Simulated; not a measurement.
Runs of the program on CrAuS2. The structure is trigonal, space group R-3m (No. 166). The conventional cell has a = 3.541 Å, b = 3.541 Å, c = 21.324 Å, α = 90.00°, β = 90.00°, γ = 120.00°. Au (site symmetry -3m) has 2 S at 2.30 Å as nearest neighbours. Cr (site symmetry -3m) is surrounded by 6 S at 2.40 Å. S (site symmetry 3m) is surrounded by 1 Au at 2.30 Å and 3 Cr at 2.40 Å. The cell comes from a database or a generator and needn't be the stable form of this composition.

| task | level | spin | k mesh | cutoff (eV) | smearing | points for each segment of the path | gap on the mesh (eV) | pressure (GPa) | moment (μB) | largest force (eV/Å) |
| --- | --- | --- | --- | --- | --- | --- | --- | --- | --- | --- |
| single point | PBE | collinear, ferromagnetic start | 9 × 9 × 9 | 420 | gaussian 0.02 eV | - | 0.64 | 0.8 | 3.00 | 0.25 |
| single point | PBE | collinear, ferromagnetic start | 9 × 9 × 9 | 420 | gaussian 0.017 eV | - | 0.64 | 0.8 | 3.00 | 0.25 |
| single point | PBE | collinear, ferromagnetic start | 9 × 9 × 9 | 420 | gaussian 0.014 eV | - | 0.64 | 0.8 | 3.00 | 0.25 |
| single point | PBE | collinear, ferromagnetic start | 9 × 9 × 9 | 420 | gaussian 0.015 eV | - | 0.64 | 0.8 | 3.00 | 0.25 |
| single point | PBE | collinear, ferromagnetic start | 9 × 9 × 9 | 420 | gaussian 0.018 eV | - | 0.64 | 0.8 | 3.00 | 0.25 |
| single point | PBE | collinear, ferromagnetic start | 9 × 9 × 9 | 420 | gaussian 0.026 eV | - | 0.64 | 0.8 | 3.00 | 0.25 |
| band structure | LDA | collinear, ferromagnetic start | 9 × 9 × 9 | 420 | fermi-dirac 0.05 eV | 14 | (a) | -6.9 | 3.00 | (b) |
| band structure | r2SCAN | non-collinear, ferromagnetic start, SOC | 7 × 7 × 7 | 500 | fermi-dirac 0.05 eV | 14 | 1.07 | -0.3 | 3.00 | 0.06 |

Alike in all rows: potentials or basis built-in PAW; cell as given.

Q: Estimate the missing entries.

A: (a) 0.35; (b) 0.29.

Caveats: a cell with one magnetic atom can't hold antiferromagnetic order, which such compounds often take; spin-orbit coupling is left out, which moves the levels of the heavy elements (some runs); odd divisions of the mesh miss points on the zone boundary, where band edges often lie, so the gap on the mesh can be too wide (some runs); the PAW data sets come from PBE, with cores solved anew for the run's functional, which leaves a small shift of forces and pressure (some runs); the magnetic or orbital state may not be the lowest (some runs).

A k mesh can miss the band edges, and rows without SOC leave out spin-orbit coupling on Au.

Wall time of the runs with 4 atoms in the input: PBE single point (6 runs), 9.5 to 11 s each on 2 threads of Intel Xeon Platinum 8488C (Sapphire Rapids); LDA band structure, 14 s on 2 threads of Intel Xeon 6975P-C (Granite Rapids); r2SCAN band structure with spin-orbit coupling, 1.9 min on 2 threads of Intel Xeon Platinum 8488C (Sapphire Rapids). Launch command: `dft run input.yaml --threads 2 --pin off --max-ram 5632MiB --backend cpu --events-out ev --progress --plain --runs-dir out`. This isn't a like-for-like benchmark. The hosts were shared with other jobs. The program was a development build.
